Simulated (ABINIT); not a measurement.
# HfB (Fm-3m) in ABINIT: equation of state

Aim: energy against volume of HfB in PBE, for its equilibrium volume and stiffness.

All numbers are computed with ABINIT 10.8.3 (patched build); they aren't measurements. Logs are shortened: lines on timing, memory, paths and dates and some standing lists are left out, and cuts for length are marked. The log counts tension as positive stress, the text compression.

## Step 1: The structure

Symmetry: Fm-3m, No. 225, cubic system. The conventional cell has a = 4.620 Å, b = 4.620 Å, c = 4.620 Å, α = 90.00°, β = 90.00°, γ = 90.00°. Around Hf (site symmetry m-3m) lie 6 B at 2.31 Å. Around B (site symmetry m-3m) lie 6 Hf at 2.31 Å.

## Step 2: Equation of state, PBE

run.abi

```
# Datasets: one volume each
ndtset 7
getwfk -1
scalecart1 3*0.9795861087
scalecart2 3*0.9864848297
scalecart3 3*0.9932883884
scalecart4 3*1.0000000000
scalecart5 3*1.0066227096
scalecart6 3*1.0131594038
scalecart7 3*1.0196128224

# Pseudopotentials
pp_dirpath "./"
pseudos "Hf.GGA_PBE-JTH.xml, B.GGA_PBE-JTH.xml"

# Structure
acell 3*1.0 Angstrom
rprim
     0.0000000000     2.3100000000     2.3100000000
     2.3100000000     0.0000000000     2.3100000000
     2.3100000000     2.3100000000     0.0000000000
ntypat 2
znucl 72 5
natom 2
typat 1 2
xred
     0.5000000000     0.5000000000     0.5000000000
     0.0000000000     0.0000000000     0.0000000000

# Plane-wave basis
ecut 517.016339 eV
pawecutdg 38.0
pawxcdev 0

# k points
kptopt 1
ngkpt 10 10 10
nshiftk 1
shiftk 0.0 0.0 0.0

# Exchange and correlation
ixc 11

# Bands and occupations
nband 12
occopt 3
tsmear 0.05 eV

# SCF cycle
nstep 100
tolvrs 1.0e-9

# Output
iomode 3
prtwf 1
prtden 0
prteig 0
prtebands 0
```

Potentials or basis: JTH PAW PBE v2.0.

On the command line:

```bash
$ abinit run.abi > log 2>&1
```

run.abo:

```text
.Version 10.8.3 of ABINIT
 DATASET    1 : space group Fm -3 m (#225); Bravais cF (face-center cubic)
================================================================================
 Values of the parameters that define the memory need for DATASET  1.
     intxc =       0    ionmov =       0      iscf =      17    lmnmax =      18
     lnmax =       6     mgfft =      24  mpssoang =       3    mqgrid =    3001
     natom =       2  nloc_mem =       2    nspden =       1   nspinor =       1
    nsppol =       1      nsym =      48    n1xccc =       1    ntypat =       2
    occopt =       3   xclevel =       2
       mpw =         635          nfft =       13824          nkpt =          47
 PAW method is used; the additional fine FFT grid is defined by:
   mgfftf=        36    nfftf =     46656
================================================================================
================================================================================
[... 71 lines left out ...]
 DATASET    7 : space group Fm -3 m (#225); Bravais cF (face-center cubic)
================================================================================
 Values of the parameters that define the memory need for DATASET  7.
     intxc =       0    ionmov =       0      iscf =      17    lmnmax =      18
     lnmax =       6     mgfft =      27  mpssoang =       3    mqgrid =    3001
     natom =       2  nloc_mem =       2    nspden =       1   nspinor =       1
    nsppol =       1      nsym =      48    n1xccc =       1    ntypat =       2
    occopt =       3   xclevel =       2
       mpw =         710          nfft =       19683          nkpt =          47
 PAW method is used; the additional fine FFT grid is defined by:
   mgfftf=        36    nfftf =     46656
================================================================================
================================================================================

--------------------------------------------------------------------------------
------------- Echo of variables that govern the present computation ------------
--------------------------------------------------------------------------------
 -outvars: echo values of preprocessed input variables --------
            acell      1.8897261259E+00  1.8897261259E+00  1.8897261259E+00 Bohr
              amu      1.78490000E+02  1.08110000E+01
             ecut      1.90000000E+01 Hartree
           getwfk          -1
              ixc          11
           jdtset        1    2    3    4    5    6    7
         kptrlatt       10    0    0      0   10    0      0    0   10
          kptrlen1     6.04739676E+01
          kptrlen2     6.08998546E+01
          kptrlen3     6.13198669E+01
          kptrlen4     6.17342029E+01
          kptrlen5     6.21430506E+01
          kptrlen6     6.25465882E+01
          kptrlen7     6.29449849E+01
            natom           2
            nband          12
           ndtset           7
            ngfft1         24      24      24
            ngfft2         24      24      24
            ngfft3         27      27      27
            ngfft4         27      27      27
            ngfft5         27      27      27
            ngfft6         27      27      27
            ngfft7         27      27      27
          ngfftdg          36      36      36
             nkpt          47
            nstep         100
             nsym          48
           ntypat           2
           occopt           3
        pawecutdg      3.80000000E+01 Hartree
         pawxcdev           0
           prtden           0
        prtebands           0
           prteig           0
            rprim1     0.0000000000E+00  2.2628439111E+00  2.2628439111E+00
                       2.2628439111E+00  0.0000000000E+00  2.2628439111E+00
                       2.2628439111E+00  2.2628439111E+00  0.0000000000E+00
            rprim2     0.0000000000E+00  2.2787799566E+00  2.2787799566E+00
                       2.2787799566E+00  0.0000000000E+00  2.2787799566E+00
                       2.2787799566E+00  2.2787799566E+00  0.0000000000E+00
            rprim3     0.0000000000E+00  2.2944961772E+00  2.2944961772E+00
                       2.2944961772E+00  0.0000000000E+00  2.2944961772E+00
                       2.2944961772E+00  2.2944961772E+00  0.0000000000E+00
            rprim4     0.0000000000E+00  2.3100000000E+00  2.3100000000E+00
                       2.3100000000E+00  0.0000000000E+00  2.3100000000E+00
                       2.3100000000E+00  2.3100000000E+00  0.0000000000E+00
            rprim5     0.0000000000E+00  2.3252984592E+00  2.3252984592E+00
                       2.3252984592E+00  0.0000000000E+00  2.3252984592E+00
                       2.3252984592E+00  2.3252984592E+00  0.0000000000E+00
            rprim6     0.0000000000E+00  2.3403982228E+00  2.3403982228E+00
                       2.3403982228E+00  0.0000000000E+00  2.3403982228E+00
                       2.3403982228E+00  2.3403982228E+00  0.0000000000E+00
            rprim7     0.0000000000E+00  2.3553056197E+00  2.3553056197E+00
                       2.3553056197E+00  0.0000000000E+00  2.3553056197E+00
                       2.3553056197E+00  2.3553056197E+00  0.0000000000E+00
          spgroup         225
           tolvrs      1.00000000E-09
           tsmear      1.83746611E-03 Hartree
            typat      1  2
           useylm           1
           xangst1     2.2628439111E+00  2.2628439111E+00  2.2628439111E+00
                       0.0000000000E+00  0.0000000000E+00  0.0000000000E+00
           xangst2     2.2787799566E+00  2.2787799566E+00  2.2787799566E+00
                       0.0000000000E+00  0.0000000000E+00  0.0000000000E+00
           xangst3     2.2944961772E+00  2.2944961772E+00  2.2944961772E+00
                       0.0000000000E+00  0.0000000000E+00  0.0000000000E+00
           xangst4     2.3100000000E+00  2.3100000000E+00  2.3100000000E+00
                       0.0000000000E+00  0.0000000000E+00  0.0000000000E+00
           xangst5     2.3252984592E+00  2.3252984592E+00  2.3252984592E+00
                       0.0000000000E+00  0.0000000000E+00  0.0000000000E+00
           xangst6     2.3403982228E+00  2.3403982228E+00  2.3403982228E+00
                       0.0000000000E+00  0.0000000000E+00  0.0000000000E+00
           xangst7     2.3553056197E+00  2.3553056197E+00  2.3553056197E+00
                       0.0000000000E+00  0.0000000000E+00  0.0000000000E+00
            xcart1     4.2761552577E+00  4.2761552577E+00  4.2761552577E+00
                       0.0000000000E+00  0.0000000000E+00  0.0000000000E+00
            xcart2     4.3062700192E+00  4.3062700192E+00  4.3062700192E+00
                       0.0000000000E+00  0.0000000000E+00  0.0000000000E+00
            xcart3     4.3359693719E+00  4.3359693719E+00  4.3359693719E+00
                       0.0000000000E+00  0.0000000000E+00  0.0000000000E+00
            xcart4     4.3652673508E+00  4.3652673508E+00  4.3652673508E+00
                       0.0000000000E+00  0.0000000000E+00  0.0000000000E+00
            xcart5     4.3941772488E+00  4.3941772488E+00  4.3941772488E+00
                       0.0000000000E+00  0.0000000000E+00  0.0000000000E+00
            xcart6     4.4227116666E+00  4.4227116666E+00  4.4227116666E+00
                       0.0000000000E+00  0.0000000000E+00  0.0000000000E+00
            xcart7     4.4508825641E+00  4.4508825641E+00  4.4508825641E+00
                       0.0000000000E+00  0.0000000000E+00  0.0000000000E+00
             xred      5.0000000000E-01  5.0000000000E-01  5.0000000000E-01
                       0.0000000000E+00  0.0000000000E+00  0.0000000000E+00
            znucl       72.00000    5.00000

================================================================================

 chkinp: Checking input parameters for consistency, jdtset=   1.

 chkinp: Checking input parameters for consistency, jdtset=   2.
[... 40 lines left out ...]
 getcut: wavevector=  0.0000  0.0000  0.0000  ngfft=  36  36  36
         ecut(hartree)=     38.000   => boxcut(ratio)=   2.14525

--- Pseudopotential description ------------------------------------------------
- pspini: atom type   1  psp file is ./Hf.GGA_PBE-JTH.xml
 Pseudopotential format is: paw10
 basis_size (lnmax)=  6 (lmn_size= 18), orbitals=   0   0   1   1   2   2
 Spheres core radius: rc_sph= 2.41119446
 Shapefunction is SIN type: shapef(r)=[sin(pi*r/rshp)/(pi*r/rshp)]**2
 Radius for shape functions =  2.41119446
 Compensation charge density is not taken into account in XC energy/potential

- pspini: atom type   2  psp file is ./B.GGA_PBE-JTH.xml
 Pseudopotential format is: paw10
 basis_size (lnmax)=  4 (lmn_size=  8), orbitals=   0   0   1   1
 Spheres core radius: rc_sph= 1.70616958
 Shapefunction is SIN type: shapef(r)=[sin(pi*r/rshp)/(pi*r/rshp)]**2
 Radius for shape functions =  1.40269776
 Compensation charge density is not taken into account in XC energy/potential

   1.45535762E+03                                ecore*ucvol(ha*bohr**3)
--------------------------------------------------------------------------------

[... 1227 lines left out ...]
-Cartesian components of stress tensor (GPa)         [Pressure=  1.5934E+01 GPa]
- sigma(1 1)= -1.59335163E+01  sigma(3 2)=  0.00000000E+00
- sigma(2 2)= -1.59335163E+01  sigma(3 1)=  0.00000000E+00
- sigma(3 3)= -1.59335163E+01  sigma(2 1)=  0.00000000E+00

== END DATASET(S) ==============================================================
================================================================================

 -outvars: echo values of variables after computation  --------
            acell      1.8897261259E+00  1.8897261259E+00  1.8897261259E+00 Bohr
           etotal1    -5.2901991087E+01
           etotal2    -5.2907283820E+01
           etotal3    -5.2911811418E+01
           etotal4    -5.2915642134E+01
           etotal5    -5.2918833793E+01
           etotal6    -5.2921441188E+01
           etotal7    -5.2923513217E+01
            fcart1    -0.0000000000E+00 -0.0000000000E+00 -0.0000000000E+00
                      -0.0000000000E+00 -0.0000000000E+00 -0.0000000000E+00
            fcart2    -0.0000000000E+00 -0.0000000000E+00 -0.0000000000E+00
                      -0.0000000000E+00 -0.0000000000E+00 -0.0000000000E+00
            fcart3    -0.0000000000E+00 -0.0000000000E+00 -0.0000000000E+00
                      -0.0000000000E+00 -0.0000000000E+00 -0.0000000000E+00
            fcart4    -0.0000000000E+00 -0.0000000000E+00 -0.0000000000E+00
                      -0.0000000000E+00 -0.0000000000E+00 -0.0000000000E+00
            fcart5    -0.0000000000E+00 -0.0000000000E+00 -0.0000000000E+00
                      -0.0000000000E+00 -0.0000000000E+00 -0.0000000000E+00
[... 38 lines left out ...]
                       0.0000000000E+00  0.0000000000E+00  0.0000000000E+00
           xangst1     2.2628439111E+00  2.2628439111E+00  2.2628439111E+00
                       0.0000000000E+00  0.0000000000E+00  0.0000000000E+00
           xangst2     2.2787799566E+00  2.2787799566E+00  2.2787799566E+00
                       0.0000000000E+00  0.0000000000E+00  0.0000000000E+00
           xangst3     2.2944961772E+00  2.2944961772E+00  2.2944961772E+00
                       0.0000000000E+00  0.0000000000E+00  0.0000000000E+00
           xangst4     2.3100000000E+00  2.3100000000E+00  2.3100000000E+00
                       0.0000000000E+00  0.0000000000E+00  0.0000000000E+00
           xangst5     2.3252984592E+00  2.3252984592E+00  2.3252984592E+00
                       0.0000000000E+00  0.0000000000E+00  0.0000000000E+00
           xangst6     2.3403982228E+00  2.3403982228E+00  2.3403982228E+00
                       0.0000000000E+00  0.0000000000E+00  0.0000000000E+00
           xangst7     2.3553056197E+00  2.3553056197E+00  2.3553056197E+00
                       0.0000000000E+00  0.0000000000E+00  0.0000000000E+00
             xred      5.0000000000E-01  5.0000000000E-01  5.0000000000E-01
                       0.0000000000E+00  0.0000000000E+00  0.0000000000E+00
 Calculation completed.
```

Wall time 69 s (1 thread of Arm Neoverse V1, shared host); peak memory 0.14 GiB.

What came out:

```yaml
Equilibrium_volume: "14.17 Å³/atom (rough: see the caveat)"
Bulk_modulus: 170 GPa (rough)
```

Energy against volume, from the lowest point:
| volume (Å³/atom) | energy (meV/atom) |
| --- | --- |
| 11.587 | 292.82 |
| 11.833 | 220.81 |
| 12.080 | 159.21 |
| 12.326 | 107.09 |
| 12.573 | 63.67 |
| 12.819 | 28.19 |
| 13.066 | 0.00 |

Caveat: pressures at fixed basis lie under the slope of the energies; the minimum lies near or beyond the end of the volumes run. The run has no spin-orbit coupling, so splittings on Hf are missing.
